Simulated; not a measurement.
# LiIn: energies, forces and stress near the listed structure

Aim: see how energy, forces, stress and gap of LiIn answer to further strains and shifts, swapped elements, other functionals. Nothing is relaxed unless a step says so.

Program: an electronic-structure code. Level of theory: DFT PBE, scalar-relativistic, plane waves, PAW. These are calculated values, not measurements.

1 further run of the same task is left out (set aside as unsound or not needed).

### Step 1. Starting point

It takes space group Fd-3m (No. 227, cubic). The conventional cell has a = 6.786 Å, b = 6.786 Å, c = 6.786 Å, α = 90.00°, β = 90.00°, γ = 90.00°. Around Li (site symmetry -43m) lie 4 Li at 2.94 Å and 4 In at 2.94 Å. In (site symmetry -43m) has 4 Li at 2.94 Å and 4 In at 2.94 Å as nearest neighbours.

Structure file:

```
CELL_PARAMETERS angstrom
0.00000 3.39300 3.39300
3.39300 0.00000 3.39300
3.39300 3.39300 0.00000
ATOMIC_POSITIONS crystal
Li 0.00000 0.00000 0.00000
Li 0.25000 0.25000 0.25000
In 0.50000 0.50000 0.50000
In 0.75000 0.75000 0.75000
```

The structure comes from the Crystallography Open Database.

### Step 2. Substitution of an element, cell strained: Li → Na, first probe

What differs from the listed cell: Na takes all sites of Li, and lengths are scaled by 1.084 as a first guess of the size; strain xx, yy, zz, yz, xz, xy = -3.6, -3.6, -3.6, +0.0, +0.0, +0.0 %.

File input.yaml:

```yaml
crystal:
  lattice:
    - [0.0, 3.545585472, 3.545585472]
    - [3.545585472, 0.0, 3.545585472]
    - [3.545585472, 3.545585472, 0.0]
  atoms:
    - { symbol: Na, position: [0.0, 0.0, 0.0] }
    - { symbol: Na, position: [0.25, 0.25, 0.25] }
    - { symbol: In, position: [0.5, 0.5, 0.5] }
    - { symbol: In, position: [0.75, 0.75, 0.75] }
basis:
  ecutwfc: 420
kpoints:
  mp_grid: { grid: [4, 4, 4] }
hamiltonian:
  xc: pbe
scf:
  occupations: { method: gaussian, width: 0.1 }
output:
  forces: true
  stress: true
  eigenvalues: true
```

Log, cut to the lines that bear on the results:

```text
Warning: RAYON_NUM_THREADS=1 ignored (pool sized by the plan → 1); use --threads N
[...]
Pseudopotentials: kind: paw
Pseudopotential: Na, paw, valence charge 9, recommended cutoff 420 eV (normal), Na.paw
Pseudopotential: In, paw, valence charge 13, recommended cutoff 420 eV (normal), In.paw
Functional definition: PBE
[...]
Crystal: 4 atoms, lattice volume = 89.144 Å³
Basis set: ecut = 420 eV, 1807 PW (Γ), exchange–correlation on 72×72×72 points (8 copies of the dense FFT grid, shifted against one another)
Bands: 27, of which v1, the nominal top of the filled ones, is band 22 counted from 1 (21 counted from 0)
Symmetry: 48 space group operations
Space group: Fd-3m (ITA 227), of the structure as read, at distance tolerance 4.5e-5 Å
k-points: 8 of 64
[...]
SCF iter   1: F=—  HF=-14168.677963 eV  |F-HF|=—  |Δ(HF+E_count)|=         —  Δρ=8.17e-4  dr2=1.06e-3  ethr=1.77e-3  ⟨swp⟩=5.5  Hψ=882  notcnv=0
[...]
SCF iter   7: F=-14168.675356 eV  HF=-14168.675356 eV  |F-HF|=4.27e-9  |Δ(HF+E_count)|=   4.14e-9  Δρ=2.50e-6  dr2=4.51e-9  ethr=2.27e-10  ⟨swp⟩=6.9  Hψ=871  notcnv=0
[...]
SCF converged after 7 iterations
Free energy (F): -14168.675356 eV
[...]
E sigma→0 (E₀):  -14168.669206 eV
Entropy (-TS):   -0.012301 eV (-3.075 meV/atom)
Fermi energy:    8.503095 eV
[...]
--- Forces (eV/Å), atoms counted from 1 ---
  atom   1  Na    -0.00000000     0.00000000     0.00000000
  atom   2  Na    -0.00000000    -0.00000000     0.00000000
  atom   3  In     0.00000000    -0.00000000     0.00000000
  atom   4  In     0.00000000    -0.00000000     0.00000000
[...]
--- Stress (GPa, compression-positive) ---
        4.635456       0.000000      -0.000000
        0.000000       4.635456       0.000000
        0.000000       0.000000       4.635456
  P = ⅓ Tr σ = 4.6355 GPa (46.355 kbar)
--- Band table (eV; the first three rows and the last of 8) ---
  k-point 0: bands = ["-44.5607", "-44.5435", "-16.5141", "-16.5141", "-16.5141", "-16.4523", "-16.4523", "-16.4523", "-6.1871", "-6.1871", "-6.1871", "-6.1593", "-6.1593", "-5.8879", "-5.8879", "-5.8879", "-5.8534", "-5.8534", "0.0338", "8.5463", "9.2402", "9.2402", "9.2402", "10.0889", [...]
[...]
```

It took 1.4 s on 1 thread of an x86-64 CPU, shared host; peak memory 0.38 GiB.

### Step 3. One element swapped, cell strained: Li → Na

input.yaml: that of step 2 with these lines changed.

```diff
@@ -13,3 +13,3 @@
 kpoints:
-  mp_grid: { grid: [4, 4, 4] }
+  mp_grid: { grid: [10, 10, 10] }
 hamiltonian:
```

Log, cut to the lines that bear on the results:

```text
Warning: RAYON_NUM_THREADS=1 ignored (pool sized by the plan → 1); use --threads N
[...]
[... 4 set-up lines as earlier in the session ...]
[...]
Crystal: 4 atoms, lattice volume = 89.144 Å³
Basis set: ecut = 420 eV, 1807 PW (Γ), exchange–correlation on 72×72×72 points (8 copies of the dense FFT grid, shifted against one another)
Bands: 27, of which v1, the nominal top of the filled ones, is band 22 counted from 1 (21 counted from 0)
[... 2 set-up lines as earlier in the session ...]
k-points: 47 of 1000
[...]
SCF iter   1: F=—  HF=-14168.953745 eV  |F-HF|=—  |Δ(HF+E_count)|=         —  Δρ=1.41e-3  dr2=2.45e-3  ethr=1.77e-3  ⟨swp⟩=5.8  Hψ=5311  notcnv=0
[...]
SCF iter   7: F=-14168.950932 eV  HF=-14168.950932 eV  |F-HF|=8.36e-9  |Δ(HF+E_count)|=   9.62e-8  Δρ=6.12e-6  dr2=2.42e-8  ethr=2.27e-10  ⟨swp⟩=5.8  Hψ=6310  notcnv=0
[...]
SCF converged after 7 iterations
Free energy (F): -14168.950932 eV
[...]
E sigma→0 (E₀):  -14168.948675 eV
Entropy (-TS):   -0.004514 eV (-1.129 meV/atom)
Fermi energy:    8.644467 eV
[...]
--- Forces (eV/Å), atoms counted from 1 ---
  atom   1  Na     0.00000000    -0.00000000     0.00000000
  atom   2  Na     0.00000000    -0.00000000    -0.00000000
  atom   3  In    -0.00000000    -0.00000000     0.00000000
  atom   4  In     0.00000000     0.00000000    -0.00000000
[...]
--- Stress (GPa, compression-positive) ---
        5.008381      -0.000000       0.000000
       -0.000000       5.008381       0.000000
        0.000000       0.000000       5.008381
  P = ⅓ Tr σ = 5.0084 GPa (50.084 kbar)
--- Band table (eV; the first three rows and the last of 47) ---
[... band rows left out ...]
[...]
```

Wall time 3.4 s (1 thread of an x86-64 CPU, shared host); peak memory 0.45 GiB.

### Step 4. Another functional, on a distorted cell: PBEsol

The change: strain xx, yy, zz, yz, xz, xy = +4.9, +4.9, +4.9, +0.0, +0.0, +0.0 %.

File input.yaml:

```yaml
crystal:
  lattice:
    - [0.0, 3.55762836, 3.55762836]
    - [3.55762836, 0.0, 3.55762836]
    - [3.55762836, 3.55762836, 0.0]
  atoms:
    - { symbol: Li, position: [0.0, 0.0, 0.0] }
    - { symbol: Li, position: [0.25, 0.25, 0.25] }
    - { symbol: In, position: [0.5, 0.5, 0.5] }
    - { symbol: In, position: [0.75, 0.75, 0.75] }
basis:
  ecutwfc: 420
kpoints:
  mp_grid: { grid: [12, 12, 12] }
hamiltonian:
  xc: pbesol
scf:
  occupations: { method: gaussian, width: 0.1 }
output:
  forces: true
  stress: true
  eigenvalues: true
```

Log, cut to the lines that bear on the results:

```text
Warning: RAYON_NUM_THREADS=1 ignored (pool sized by the plan → 1); use --threads N
[...]
[... 1 set-up line as earlier in the session ...]
Pseudopotential: Li, paw, valence charge 3, recommended cutoff 420 eV (normal), Li.paw
[... 1 set-up line as earlier in the session ...]
Functional definition: PBEsol
[...]
Crystal: 4 atoms, lattice volume = 90.056 Å³
Basis set: ecut = 420 eV, 1807 PW (Γ), exchange–correlation on 72×72×72 points (8 copies of the dense FFT grid, shifted against one another)
Bands: 20, of which v1, the nominal top of the filled ones, is band 16 counted from 1 (15 counted from 0)
[... 2 set-up lines as earlier in the session ...]
k-points: 72 of 1728
[...]
SCF iter   1: F=—  HF=-11457.855841 eV  |F-HF|=—  |Δ(HF+E_count)|=         —  Δρ=2.86e-3  dr2=3.78e-3  ethr=1.77e-3  ⟨swp⟩=5.4  Hψ=6821  notcnv=0
[...]
SCF converged after 6 iterations
Free energy (F): -11457.852346 eV
[...]
E sigma→0 (E₀):  -11457.849779 eV
Entropy (-TS):   -0.005133 eV (-1.283 meV/atom)
Fermi energy:    6.815062 eV
[...]
--- Forces (eV/Å), atoms counted from 1 ---
  atom   1  Li     0.00000000    -0.00000000    -0.00000000
  atom   2  Li     0.00000000    -0.00000000    -0.00000000
  atom   3  In    -0.00000000    -0.00000000     0.00000000
  atom   4  In    -0.00000000    -0.00000000     0.00000000
[...]
--- Stress (GPa, compression-positive) ---
       -3.907193      -0.000000      -0.000000
       -0.000000      -3.907193      -0.000000
        0.000000       0.000000      -3.907193
  P = ⅓ Tr σ = -3.9072 GPa (-39.072 kbar)
--- Band table (eV; the first three rows and the last of 72) ---
  k-point 0: bands = ["-40.0834", "-40.0721", "-8.0560", "-8.0560", "-8.0560", "-8.0161", "-8.0161", "-7.7595", "-7.7595", "-7.7595", "-7.7243", "-7.7243", "-1.6449", "6.6358", "7.5214", "7.5214", "7.5214", "7.9495", "7.9495", "7.9495"]
[...]
```

It took 3.8 s on 1 thread of an x86-64 CPU, shared host; peak memory 0.48 GiB.

### Step 5. Substitution of an element: In → Ga, first probe

The change: Ga takes all sites of In, and lengths are scaled by 0.956 as a first guess of the size; strain xx, yy, zz, yz, xz, xy = -0.1, -0.1, -0.1, +0.0, +0.0, +0.0 %.

File input.yaml:

```yaml
crystal:
  lattice:
    - [0.0, 3.23863358, 3.23863358]
    - [3.23863358, 0.0, 3.23863358]
    - [3.23863358, 3.23863358, 0.0]
  atoms:
    - { symbol: Li, position: [0.0, 0.0, 0.0] }
    - { symbol: Li, position: [0.25, 0.25, 0.25] }
    - { symbol: Ga, position: [0.5, 0.5, 0.5] }
    - { symbol: Ga, position: [0.75, 0.75, 0.75] }
basis:
  ecutwfc: 420
kpoints:
  mp_grid: { grid: [6, 6, 6] }
hamiltonian:
  xc: pbe
scf:
  occupations: { method: gaussian, width: 0.1 }
output:
  forces: true
  stress: true
  eigenvalues: true
```

Log, cut to the lines that bear on the results:

```text
[...]
SCF converged after 6 iterations
Free energy (F): -7976.572298 eV
[...]
E sigma→0 (E₀):  -7976.567878 eV
Entropy (-TS):   -0.008840 eV (-2.210 meV/atom)
Fermi energy:    6.809456 eV
[...]
--- Forces (eV/Å), atoms counted from 1 ---
  atom   1  Li     0.00000000     0.00000000    -0.00000000
  atom   2  Li    -0.00000000     0.00000000     0.00000000
  atom   3  Ga    -0.00000000     0.00000000     0.00000000
  atom   4  Ga    -0.00000000    -0.00000000     0.00000000
[...]
--- Stress (GPa, compression-positive) ---
       -3.191966      -0.000000      -0.000000
       -0.000000      -3.191966       0.000000
        0.000000      -0.000000      -3.191966
  P = ⅓ Tr σ = -3.1920 GPa (-31.920 kbar)
--- Band table (eV; the first three rows and the last of 16) ---
  k-point 0: bands = ["-40.4351", "-40.4039", "-8.3514", "-8.3514", "-8.3514", "-8.3333", "-8.3333", "-8.1762", "-8.1762", "-8.1762", "-8.1478", "-8.1478", "-2.7077", "6.6513", "7.4816", "7.4816", "7.4816", "8.0244", "8.0244", "8.0244"]
[...]
```

Wall time 0.87 s (1 thread of an x86-64 CPU, shared host); peak memory 0.37 GiB.

### Step 6. Substitution of an element: In → Ga

input.yaml: that of step 5 with these lines changed.

```diff
@@ -13,3 +13,3 @@
 kpoints:
-  mp_grid: { grid: [6, 6, 6] }
+  mp_grid: { grid: [12, 12, 12] }
 hamiltonian:
```

Log, cut to the lines that bear on the results:

```text
Warning: RAYON_NUM_THREADS=1 ignored (pool sized by the plan → 1); use --threads N
[...]
[... 2 set-up lines as earlier in the session ...]
Pseudopotential: Ga, paw, valence charge 13, recommended cutoff 420 eV (normal), Ga.paw
[... 1 set-up line as earlier in the session ...]
[...]
Crystal: 4 atoms, lattice volume = 67.938 Å³
Basis set: ecut = 420 eV, 1363 PW (Γ), exchange–correlation on 64×64×64 points (8 copies of the dense FFT grid, shifted against one another)
Bands: 20, of which v1, the nominal top of the filled ones, is band 16 counted from 1 (15 counted from 0)
[... 1 set-up line as earlier in the session ...]
Space group: Fd-3m (ITA 227), of the structure as read, at distance tolerance 4.1e-5 Å
k-points: 72 of 1728
[...]
SCF iter   1: F=—  HF=-7976.643974 eV  |F-HF|=—  |Δ(HF+E_count)|=         —  Δρ=8.80e-4  dr2=7.46e-4  ethr=1.77e-3  ⟨swp⟩=5.3  Hψ=5912  notcnv=0
[...]
SCF converged after 6 iterations
Free energy (F): -7976.643069 eV
[...]
E sigma→0 (E₀):  -7976.641403 eV
Entropy (-TS):   -0.003332 eV (-0.833 meV/atom)
Fermi energy:    6.863820 eV
[...]
--- Forces (eV/Å), atoms counted from 1 ---
  atom   1  Li     0.00000000     0.00000000     0.00000000
  atom   2  Li     0.00000000     0.00000000    -0.00000000
  atom   3  Ga    -0.00000000    -0.00000000    -0.00000000
  atom   4  Ga     0.00000000    -0.00000000     0.00000000
[...]
--- Stress (GPa, compression-positive) ---
       -3.476893       0.000000      -0.000000
        0.000000      -3.476893      -0.000000
        0.000000      -0.000000      -3.476893
  P = ⅓ Tr σ = -3.4769 GPa (-34.769 kbar)
--- Band table (eV; the first three rows and the last of 72) ---
  k-point 0: bands = ["-40.4163", "-40.3851", "-8.3710", "-8.3710", "-8.3710", "-8.3528", "-8.3528", "-8.1958", "-8.1958", "-8.1958", "-8.1675", "-8.1675", "-2.7150", "6.6398", "7.4737", "7.4737", "7.4737", "8.0212", "8.0212", "8.0212"]
[...]
```

Wall time 2.7 s (1 thread of an x86-64 CPU, shared host); peak memory 0.44 GiB.

### Step 7. A distortion that keeps the symmetry

What differs from the listed cell: strain xx, yy, zz, yz, xz, xy = +0.3, +0.3, +0.3, +0.0, +0.0, +0.0 %.

File input.yaml:

```yaml
crystal:
  lattice:
    - [0.0, 3.40406118, 3.40406118]
    - [3.40406118, 0.0, 3.40406118]
    - [3.40406118, 3.40406118, 0.0]
  atoms:
    - { symbol: Li, position: [0.0, 0.0, 0.0] }
    - { symbol: Li, position: [0.25, 0.25, 0.25] }
    - { symbol: In, position: [0.5, 0.5, 0.5] }
    - { symbol: In, position: [0.75, 0.75, 0.75] }
basis:
  ecutwfc: 420
kpoints:
  mp_grid: { grid: [12, 12, 12] }
hamiltonian:
  xc: pbe
scf:
  occupations: { method: gaussian, width: 0.1 }
output:
  forces: true
  stress: true
  eigenvalues: true
```

Log, cut to the lines that bear on the results:

```text
Warning: RAYON_NUM_THREADS=1 ignored (pool sized by the plan → 1); use --threads N
[...]
[... 4 set-up lines as earlier in the session ...]
[...]
Crystal: 4 atoms, lattice volume = 78.890 Å³
Basis set: ecut = 420 eV, 1471 PW (Γ), exchange–correlation on 72×72×72 points (8 copies of the dense FFT grid, shifted against one another)
Bands: 20, of which v1, the nominal top of the filled ones, is band 16 counted from 1 (15 counted from 0)
[... 1 set-up line as earlier in the session ...]
Space group: Fd-3m (ITA 227), of the structure as read, at distance tolerance 4.3e-5 Å
k-points: 72 of 1728
[...]
SCF iter   1: F=—  HF=-11606.142240 eV  |F-HF|=—  |Δ(HF+E_count)|=         —  Δρ=1.73e-3  dr2=3.78e-3  ethr=1.77e-3  ⟨swp⟩=5.5  Hψ=6761  notcnv=0
[...]
SCF converged after 6 iterations
Free energy (F): -11606.139330 eV
[...]
E sigma→0 (E₀):  -11606.137356 eV
Entropy (-TS):   -0.003948 eV (-0.987 meV/atom)
Fermi energy:    8.428719 eV
[...]
--- Forces (eV/Å), atoms counted from 1 ---
  atom   1  Li     0.00000000     0.00000000    -0.00000000
  atom   2  Li     0.00000000     0.00000000    -0.00000000
  atom   3  In     0.00000000    -0.00000000    -0.00000000
  atom   4  In     0.00000000    -0.00000000    -0.00000000
[...]
--- Stress (GPa, compression-positive) ---
        1.440165      -0.000000       0.000000
       -0.000000       1.440165      -0.000000
        0.000000      -0.000000       1.440165
  P = ⅓ Tr σ = 1.4402 GPa (14.402 kbar)
--- Band table (eV; the first three rows and the last of 72) ---
  k-point 0: bands = ["-39.1253", "-39.1071", "-6.8403", "-6.8403", "-6.8403", "-6.7910", "-6.7910", "-6.4386", "-6.4386", "-6.4386", "-6.3776", "-6.3776", "-0.8257", "8.9866", "9.0937", "9.0937", "9.0937", "9.4649", "9.4649", "9.4649"]
[...]
```

Run time: 3.4 s. Hardware: 1 thread of an x86-64 CPU, shared host; peak memory 0.46 GiB.

### Step 8. A change within a subgroup

The change: strain xx, yy, zz, yz, xz, xy = -1.5, -1.5, -1.5, +4.0, +4.0, -4.0 %; atoms moved by 0.06 Å root mean square, at most 0.08 Å.

File input.yaml:

```yaml
crystal:
  lattice:
    - [0.0, 3.47846967, 3.47846967]
    - [3.47846967, 0.0, 3.47846967]
    - [3.20702967, 3.20702967, 0.27144]
  atoms:
    - { symbol: Li, position: [0.0071143025, 0.0071143025, -0.0213429074] }
    - { symbol: Li, position: [0.2428856975, 0.2428856975, 0.2713429074] }
    - { symbol: In, position: [0.5012264563, 0.5012264563, 0.4963206312] }
    - { symbol: In, position: [0.7487735437, 0.7487735437, 0.7536793688] }
basis:
  ecutwfc: 420
kpoints:
  mp_grid: { grid: [12, 12, 10] }
hamiltonian:
  xc: pbe
scf:
  occupations: { method: gaussian, width: 0.1 }
output:
  forces: true
  stress: true
  eigenvalues: true
  populations: true
```

Log, cut to the lines that bear on the results:

```text
Warning: crystal.symmetry: narrowed to the stabiliser of the k-point mesh — unitary ops 12 → 4; excluded 8 operations that carry a point of the 12×12×10 mesh (shift [0, 0, 0]) off the mesh (the run samples exactly the mesh kpoints.mp_grid names, as under crystal.symmetry.detect: false, [...]
Warning: RAYON_NUM_THREADS=1 ignored (pool sized by the plan → 1); use --threads N
[...]
[... 4 set-up lines as earlier in the session ...]
[...]
Crystal: 4 atoms, lattice volume = 74.324 Å³
Basis set: ecut = 420 eV, 1463 PW (Γ), exchange–correlation on 72×72×64 points (8 copies of the dense FFT grid, shifted against one another)
Bands: 20, of which v1, the nominal top of the filled ones, is band 16 counted from 1 (15 counted from 0)
Symmetry: 4 space group operations
k-points: 398 of 1440
[...]
SCF converged after 7 iterations
Free energy (F): -11605.755082 eV
[...]
E sigma→0 (E₀):  -11605.752605 eV
Entropy (-TS):   -0.004954 eV (-1.238 meV/atom)
Fermi energy:    8.882581 eV
[...]
--- Forces (eV/Å), atoms counted from 1 ---
  atom   1  Li     0.13222349     0.13222349    -0.13217510
  atom   2  Li    -0.13222349    -0.13222349     0.13217510
  atom   3  In     0.61750258     0.61750258    -0.61394912
  atom   4  In    -0.61750258    -0.61750258     0.61394912
[...]
--- Stress (GPa, compression-positive) ---
        5.766829       5.329704      -5.343963
        5.329704       5.766829      -5.343963
       -5.343963      -5.343963       5.829200
  P = ⅓ Tr σ = 5.7876 GPa (57.876 kbar)
--- Band table (eV; the first three rows and the last of 398) ---
  k-point 0: bands = ["-38.4063", "-38.3719", "-6.5714", "-6.2989", "-6.2987", "-6.2238", "-6.2237", "-5.9019", "-5.9019", "-5.7498", "-5.7496", "-5.6844", "-0.5031", "9.3416", "9.6294", "9.6298", "9.6839", "9.6839", "9.9739", "12.1148"]
[...]
--- Löwdin populations: 4 sites ---
  site symbol       q [e]
     0     Li      2.2822
     1     Li      2.2822
     2     In     13.6448
     3     In     13.6448
  spilling = 0.004566 (of n_electrons = 32.000000)
```

It took 20 s on 1 thread of an x86-64 CPU, shared host; peak memory 0.73 GiB.

By site:

| atom | Löwdin electrons |
| --- | --- |
| Li1 | 2.28 |
| Li2 | 2.28 |
| In3 | 13.64 |
| In4 | 13.64 |

### Step 9. Results

| step | case | energy (meV/atom) | pressure (GPa) | largest force (eV/Å) | gap on the mesh (eV) |
| --- | --- | --- | --- | --- | --- |
| 3 | one element swapped, cell strained: Li → Na | n/a | 5.0 | 0.00 | 0.00 |
| 4 | another functional, on a distorted cell: PBEsol | n/a | -3.9 | 0.00 | 0.00 |
| 6 | substitution of an element: In → Ga | n/a | -3.5 | 0.00 | 0.00 |
| 7 | a distortion that keeps the symmetry | +0.0 | 1.4 | 0.00 | 0.00 |
| 8 | a change within a subgroup | +96.2* | 5.8 | 1.07 | 0.00 |

Energies are counted from step 7, with the smearing taken to zero; a star marks another k mesh, which can shift energies by itself, so starred rows don't rank against the others. Other atoms or functionals have another zero of energy (n/a). A gap of 0.00 means none on the mesh at this level.

Among the distorted cells of the listed formula and level the largest force, 1.07 eV/Å, comes in step 8, shared by 2 atoms. The distorted cells of the listed formula and level show no gap on the mesh.
